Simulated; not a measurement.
# LiTi3Se6: one candidate structure, part 2 of 2

Aim: relax LiTi3Se6 from this start, structure listed in a database for this formula (P-3m1, No. 164), and see where it ends.

DFT PBEsol, scalar-relativistic, plane waves, PAW. The steps go on from the part before.

## Step 4: Second relaxation

input.yaml

```yaml
crystal:
  lattice:
    - [3.5097284025, 0.0, 0.0]
    - [-1.7548642013, 3.039513957, 0.0]
    - [0.0, 0.0, 18.376181758]
  atoms:
    - { symbol: Li, position: [0.0, 0.0, 0.5] }
    - { symbol: Ti, position: [0.0, 0.0, 0.0] }
    - { symbol: Ti, position: [0.0, 0.0, 0.3210117216] }
    - { symbol: Ti, position: [0.0, 0.0, 0.6789882784] }
    - { symbol: Se, position: [0.3333333333, 0.6666666667, 0.4076993591] }
    - { symbol: Se, position: [0.6666666667, 0.3333333333, 0.5923006409] }
    - { symbol: Se, position: [0.3333333333, 0.6666666667, 0.7607810075] }
    - { symbol: Se, position: [0.6666666667, 0.3333333333, 0.2392189925] }
    - { symbol: Se, position: [0.3333333333, 0.6666666667, 0.0832626046] }
    - { symbol: Se, position: [0.6666666667, 0.3333333333, 0.9167373954] }
basis:
  ecutwfc: 420
kpoints:
  mp_grid: { grid: [12, 12, 2] }
hamiltonian:
  xc: pbesol
scf:
  occupations: { method: gaussian, width: 0.1 }
output:
  forces: true
  stress: true
  eigenvalues: true
relax:
  adjacent_minimum: "off"
  f_tol: 0.01
  max_steps: 80
  cell: { stress_tol: 0.05 }
```

Launch:

```bash
$ dft run input.yaml --threads 1 --pin off --max-ram 2560MiB --backend cpu --events-out ev --progress --plain --runs-dir out
```

Log (excerpt; [...] marks lines left out):

```text
Warning: RAYON_NUM_THREADS=1 ignored (pool sized by the plan → 1); use --threads N
[...]
Pseudopotentials: kind: paw
Pseudopotential: Li, paw, valence charge 3, recommended cutoff 420 eV (normal), Li.paw
Pseudopotential: Ti, paw, valence charge 12, recommended cutoff 420 eV (normal), Ti.paw
Pseudopotential: Se, paw, valence charge 16, recommended cutoff 420 eV (normal), Se.paw
Functional definition: PBEsol
[...]
Crystal: 10 atoms, lattice volume = 196.035 Å³
Basis set: ecut = 420 eV, 3811 PW (Γ), exchange–correlation on 48×48×250 points (8 copies of the dense FFT grid, shifted against one another)
Bands: 81, of which v1, the nominal top of the filled ones, is band 68 counted from 1 (67 counted from 0)
Symmetry: 12 space group operations
Space group: P-3m1 (ITA 164), of the structure as read, at distance tolerance 5.8e-5 Å
k-points: 38 of 288
[...]
  F+E_penalty+E_count = -40181.92621881 eV   max|allowed force component| = 1.927e-3 eV/Å   (the final SCF, on the basis selected at the relaxed cell)
  cell:  # Å, volume = 196.0347 Å³
    - [3.5097284025295745, 2.8867492409956433e-11, 0.0]
    - [-1.7548642012897873, 3.039513956959954, 0.0]
    - [0.0, 0.0, 18.376181758]
  atoms:
    - { symbol: Li, position: [0.0, 0.0, 0.5] }
    - { symbol: Ti, position: [0.0, 0.0, 0.0] }
    - { symbol: Ti, position: [0.0, 0.0, 0.3210117216] }
    - { symbol: Ti, position: [0.0, 0.0, 0.6789882784] }
    - { symbol: Se, position: [0.3333333333333333, 0.6666666666666665, 0.4076993591] }
    - { symbol: Se, position: [0.6666666666666666, 0.33333333333333326, 0.5923006409] }
    - { symbol: Se, position: [0.3333333333333333, 0.6666666666666665, 0.7607810075] }
    - { symbol: Se, position: [0.6666666666666666, 0.33333333333333326, 0.2392189925] }
    - { symbol: Se, position: [0.3333333333333333, 0.6666666666666665, 0.0832626046] }
    - { symbol: Se, position: [0.6666666666666666, 0.33333333333333326, 0.9167373954000001] }
```

Run time: 37 s. Hardware: 1 thread of Intel Xeon 6975P-C (Granite Rapids), shared host; peak memory 0.79 GiB.

Step by step:

```
step  energy from step 1 (eV/cell)  largest force component (eV/Å)  pressure (GPa)  volume (Å³)
   1                        0.0000                          0.0019            0.00       196.03
   2                        0.0000                          0.0019            0.00       196.03
```

Step 1 is the start. Step 2 repeats the geometry before it on a plane-wave basis chosen anew for that cell, so its energy need not be comparable with the rows above.

|  | before | after | change |
| --- | --- | --- | --- |
| a (Å) | 3.510 | 3.510 | 0.0 % |
| b (Å) | 3.510 | 3.510 | 0.0 % |
| c (Å) | 18.376 | 18.376 | 0.0 % |
| volume (Å³/atom) | 19.60 | 19.60 | 0.0 % |
| shortest distance (Å) | 2.523 | 2.523 | 0.0 % |
| space group (0.01 Å) | P-3m1 | P-3m1 | same |

Forces and stress were held to the start's 12 operations: a distortion of lower symmetry was not tested.

## Step 5: Results

What follows sums up all 2 parts. Changes of volume or cell count from the first structure of part 1.

Formation energies count from the elements, computed with the same settings in runs not shown here.

| quantity | value |
| --- | --- |
| cell | a = 3.510 Å, b = 3.510 Å, c = 18.376 Å, α = 90.00°, β = 90.00°, γ = 120.00° |
| space group | P-3m1 (No. 164) |
| volume | 19.60 Å³/atom |
| gap on the mesh | none (metal) |
| formation energy from the elements | -1.198 eV/atom |

**Reading.** The space group stayed P-3m1, and from the first guess the volume went from 24.91 to 19.60 Å³/atom. With -1.20 eV/atom it lies under the elements, which doesn't yet make it stable against other compounds of them. A spin-polarised run here lost its starting moments, which speaks against magnetism, though one start doesn't rule it out. Layers here are held mostly by dispersion, which this level lacks, so their spacing and the stiffness across them are unreliable there.
